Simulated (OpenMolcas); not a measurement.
**Cr³⁺ among point charges: CASSCF and CASPT2 levels and susceptibility**

Aim: the splitting of the states of Cr³⁺ in the field of 4 point charges, its lowest levels with spin-orbit coupling and its magnetic susceptibility.

Program: OpenMolcas 26.06. Level of theory: state-averaged CASSCF and CASPT2, spin-orbit coupling by RASSI with atomic mean-field integrals. These are calculated values, not measurements, unless marked.

### Step 1. What is computed

| Quantity | Value |
| --- | --- |
| Species | Cr³⁺ (chromium, Z = 24, 21 electrons) |
| Basis | ANO-RCC-VTZP [6s5p3d2f1g], 59 functions |
| Scalar Hamiltonian | DKH2, point nucleus |
| Inactive shells | 1s 2s 2p 3s 3p |
| Active space | 3 electrons in 5 orbitals (3d) |
| Some configurations of this space | 3d3 |
| Orbitals | optimised for each spin and parity, averaged over all roots |

The outer shells:

3d3
```
3d [↑ ][↑ ][↑ ][  ][  ]
```

The ion sits among 4 point charges of -2 e arranged as a tetrahedron (Td), 1.9 Å from the ion.

The work runs as a chain of OpenMolcas steps in one folder; each step below is one input file. Labels, J, g values, rates, χT and fits are worked out afterwards by a script from the matrices that RASSI stores.

### Step 2. Basis and integrals

The input, a.inp:

```
&GATEWAY
Coord
1

Cr 0.0 0.0 0.0
Basis=ANO-RCC-VTZP
Group=NoSym
NoMove
AngMom=0.0 0.0 0.0
AMFI
XField
4 Angstrom 0
1.096966 1.096966 1.096966 -2.000000
1.096966 -1.096966 -1.096966 -2.000000
-1.096966 1.096966 -1.096966 -2.000000
-1.096966 -1.096966 1.096966 -2.000000
&SEWARD
```

The run is started by

```bash
OMP_NUM_THREADS=1 MOLCAS_MEM=1689 MOLCAS_PROJECT=a pymolcas a.inp > a.log
```

Output:

```text
Basis set label: CR.ANO-RCC...6S5P3D2F1G.

      Electronic valence basis set:
      ------------------
      Associated Effective Charge  24.000000 au
      Associated Actual Charge     24.000000 au
      Nuclear Model: Point charge

      Shell  nPrim  nBasis  Cartesian Spherical Contaminant
         s      21       6        X
         p      15       5        X
         d      10       3                 X
         f       6       2                 X
         g       4       1                 X
                  Relativistic Douglas-Kroll-Hess integrals:
                    - DKH order of Hamiltonian: 2
                    - DKH order of Properties : 0
                  Atomic mean-field integrals
```

### Step 3. Reference wave functions, quartets, 10 roots

The input, a.inp:

```
&RASSCF
FileOrb=start.orb
Symmetry=1
Spin=4
nActEl=3 0 0
Inactive=9
Ras2=5
CIRoot=10 10 1
SDav=10
CIMx=300
Iter=120 100
PrWF=0.3
OrbListing=Nothing
MaxOrb=0
>>> COPY $Project.JobIph JOB001
```

The run is started by

```bash
OMP_NUM_THREADS=1 MOLCAS_MEM=1689 MOLCAS_PROJECT=a pymolcas a.inp > a.log
```

start.orb holds the contracted functions of the basis, ordered by shell, or the orbitals of the step before.

Output:

```text
Wave function specifications:
      -----------------------------

      Number of closed shell electrons          18
      Number of electrons in active shells       3
      Max number of holes in RAS1 space          0
      Max nr of electrons in RAS3 space          0
      Number of inactive orbitals                9
      Number of active orbitals                  5
      Number of secondary orbitals              45
      Spin quantum number                      1.5
      State symmetry                             1
Orbital specifications:
      -----------------------

      Symmetry species                           1
                                                 a
      Frozen orbitals                            0
      Inactive orbitals                          9
      Active orbitals                            5
      RAS1 orbitals                              0
      RAS2 orbitals                              5
      RAS3 orbitals                              0
      Secondary orbitals                        45
      Deleted orbitals                           0
      Number of basis functions                 59
      Number of CSFs                            10
      Number of root(s) required                10
      Iter CI   SX   CI       RASSCF       Energy    max ROT     max BLB   max BLB  Level Ln srch  Step   QN
          iter iter root      energy       change     param      element    value   shift minimum  type update
 Nr of preliminary CI iterations:   1
      Total energies have been shifted. Add                -1000.00 au
        1   1   13    0   -54.18270106    0.00E+00  -2.22E-01*   7  21 1 -3.81E-01*  0.10   0.00    SX    NO
        2   1   14    0   -54.42174670   -2.39E-01*  3.00E-02    9  23 1  1.94E-01*  0.37   0.00    SX    NO
        3   1   13    0   -54.44110472   -1.94E-02*  1.85E-02    7  21 1 -4.42E-02*  0.28   0.00    SX    NO
        4   1   13    0   -54.44286767   -1.76E-03* -5.90E-03    8  22 1  1.99E-02*  0.31   0.00    SX    NO
        5   1   12    0   -54.44310489   -2.37E-04* -1.69E-03    8  22 1 -6.36E-03*  0.30   0.74    QN   YES
        6   1    9    0   -54.44314103   -3.61E-05*  2.03E-04    9  10 1  2.02E-04*  0.30   1.01    QN   YES
        7   1    8    0   -54.44314115   -1.24E-07* -6.51E-05    8  13 1  7.66E-05   0.30   0.94    QN   YES
        8   1    7    0   -54.44314117   -1.79E-08* -5.68E-06    7  11 1  1.60E-05   0.30   1.09    QN   YES
        9   1    6    0   -54.44314117   -4.19E-10   1.23E-06    9  10 1  2.92E-06   0.30   1.19    QN   YES
      Convergence after  9 iterations
       10   1    6    0   -54.44314117   -2.55E-11   1.23E-06    6  16 1 -5.74E-07   0.30   1.19    QN   YES
      Natural orbitals and occupation numbers for root  1
      sym 1:   0.070335   0.070335   0.929665   0.929665   1.000000
      Natural orbitals and occupation numbers for root  2
      sym 1:   0.979461   0.020539   1.000000   0.020539   0.979461
      Natural orbitals and occupation numbers for root  3
      sym 1:   0.975771   0.975771   0.024229   0.024229   1.000000
::    RASSCF root number  1 Total energy:  -1054.47225406
::    RASSCF root number  2 Total energy:  -1054.47225406
::    RASSCF root number  3 Total energy:  -1054.47225406
::    RASSCF root number  4 Total energy:  -1054.46511187
::    RASSCF root number  5 Total energy:  -1054.46511187
::    RASSCF root number  6 Total energy:  -1054.46511187
::    RASSCF root number  7 Total energy:  -1054.45640814
::    RASSCF root number  8 Total energy:  -1054.38763525
::    RASSCF root number  9 Total energy:  -1054.38763525
::    RASSCF root number 10 Total energy:  -1054.38763525
```

### Step 4. CASSCF: doublets, 40 roots

The input, a.inp:

```
&RASSCF
FileOrb=start.orb
Symmetry=1
Spin=2
nActEl=3 0 0
Inactive=9
Ras2=5
CIRoot=40 40 1
SDav=40
CIMx=300
Iter=120 100
PrWF=0.3
OrbListing=Nothing
MaxOrb=0
>>> COPY $Project.JobIph JOB002
```

Output:

```text
Wave function specifications:
      -----------------------------

      Number of closed shell electrons          18
      Number of electrons in active shells       3
      Max number of holes in RAS1 space          0
      Max nr of electrons in RAS3 space          0
      Number of inactive orbitals                9
      Number of active orbitals                  5
      Number of secondary orbitals              45
      Spin quantum number                      0.5
      State symmetry                             1
Orbital specifications:
      -----------------------

      Symmetry species                           1
                                                 a
      Frozen orbitals                            0
      Inactive orbitals                          9
      Active orbitals                            5
      RAS1 orbitals                              0
      RAS2 orbitals                              5
      RAS3 orbitals                              0
      Secondary orbitals                        45
      Deleted orbitals                           0
      Number of basis functions                 59
      Number of CSFs                            40
      Number of root(s) required                40
      Iter CI   SX   CI       RASSCF       Energy    max ROT     max BLB   max BLB  Level Ln srch  Step   QN
          iter iter root      energy       change     param      element    value   shift minimum  type update
 Nr of preliminary CI iterations:   1
      Total energies have been shifted. Add                -1000.00 au
        1   1   12    0   -54.32759917    0.00E+00  -1.74E-02   14  31 1 -1.24E-02*  0.30   0.00    SX    NO
        2   1   12    0   -54.32854241   -9.43E-04*  1.32E-03    7  21 1 -1.20E-02*  0.29   0.00    SX    NO
        3   1   11    0   -54.32860727   -6.49E-05* -1.25E-03    7  21 1  1.78E-03*  0.29   0.00    SX    NO
        4   1   10    0   -54.32861441   -7.14E-06*  2.91E-04    7  21 1 -1.32E-03*  0.29   0.00    SX    NO
        5   1   10    0   -54.32861529   -8.87E-07* -1.11E-04    7  21 1  3.44E-04*  0.29   0.75    QN   YES
        6   1    6    0   -54.32861543   -1.37E-07*  1.07E-05    6  16 1 -2.14E-05   0.29   1.04    QN   YES
        7   1    5    0   -54.32861543   -1.36E-09   2.15E-06    6  16 1 -6.25E-06   0.29   1.23    QN   YES
      Convergence after  7 iterations
        8   1    5    0   -54.32861543   -6.21E-11   2.15E-06    7  11 1 -5.25E-07   0.29   1.23    QN   YES
      Natural orbitals and occupation numbers for root  1
      sym 1:   0.226575   0.232044   1.412310   0.823285   0.305786
      Natural orbitals and occupation numbers for root  2
      sym 1:   0.203817   0.277559   0.823285   1.412310   0.283028
      Natural orbitals and occupation numbers for root  3
      sym 1:   0.436909   0.436304   0.940339   0.593826   0.592622
::    RASSCF root number  1 Total energy:  -1054.39109074
::    RASSCF root number  2 Total energy:  -1054.39109074
::    RASSCF root number  3 Total energy:  -1054.38887258
::    RASSCF root number  4 Total energy:  -1054.38887258
::    RASSCF root number  5 Total energy:  -1054.38887258
::    RASSCF root number  6 Total energy:  -1054.38727147
::    RASSCF root number  7 Total energy:  -1054.38727147
::    RASSCF root number  8 Total energy:  -1054.38727147
::    RASSCF root number  9 Total energy:  -1054.38461429
::    RASSCF root number 10 Total energy:  -1054.36425666
::    RASSCF root number 11 Total energy:  -1054.36425666
::    RASSCF root number 12 Total energy:  -1054.36425666
::    RASSCF root number 13 Total energy:  -1054.36148903
::    RASSCF root number 14 Total energy:  -1054.36148903
::    RASSCF root number 15 Total energy:  -1054.36148903
::    RASSCF root number 16 Total energy:  -1054.36096417
::    RASSCF root number 17 Total energy:  -1054.36096417
::    RASSCF root number 18 Total energy:  -1054.36096417
::    RASSCF root number 19 Total energy:  -1054.35928864
::    RASSCF root number 20 Total energy:  -1054.35928864
::    RASSCF root number 21 Total energy:  -1054.35393746
::    RASSCF root number 22 Total energy:  -1054.35393746
::    RASSCF root number 23 Total energy:  -1054.35393746
::    RASSCF root number 24 Total energy:  -1054.34992854
::    RASSCF root number 25 Total energy:  -1054.34992854
::    RASSCF root number 26 Total energy:  -1054.34806423
::    RASSCF root number 27 Total energy:  -1054.34806423
::    RASSCF root number 28 Total energy:  -1054.34806423
::    RASSCF root number 29 Total energy:  -1054.28328258
::    RASSCF root number 30 Total energy:  -1054.28328258
```

(Continued in part 2 of 2.)

Run times: of two timed runs behind this, the shorter took 12 s of wall time and the longer 14 s, on one thread of Arm Neoverse V1. The hosts were shared with other jobs, which can slow a run.
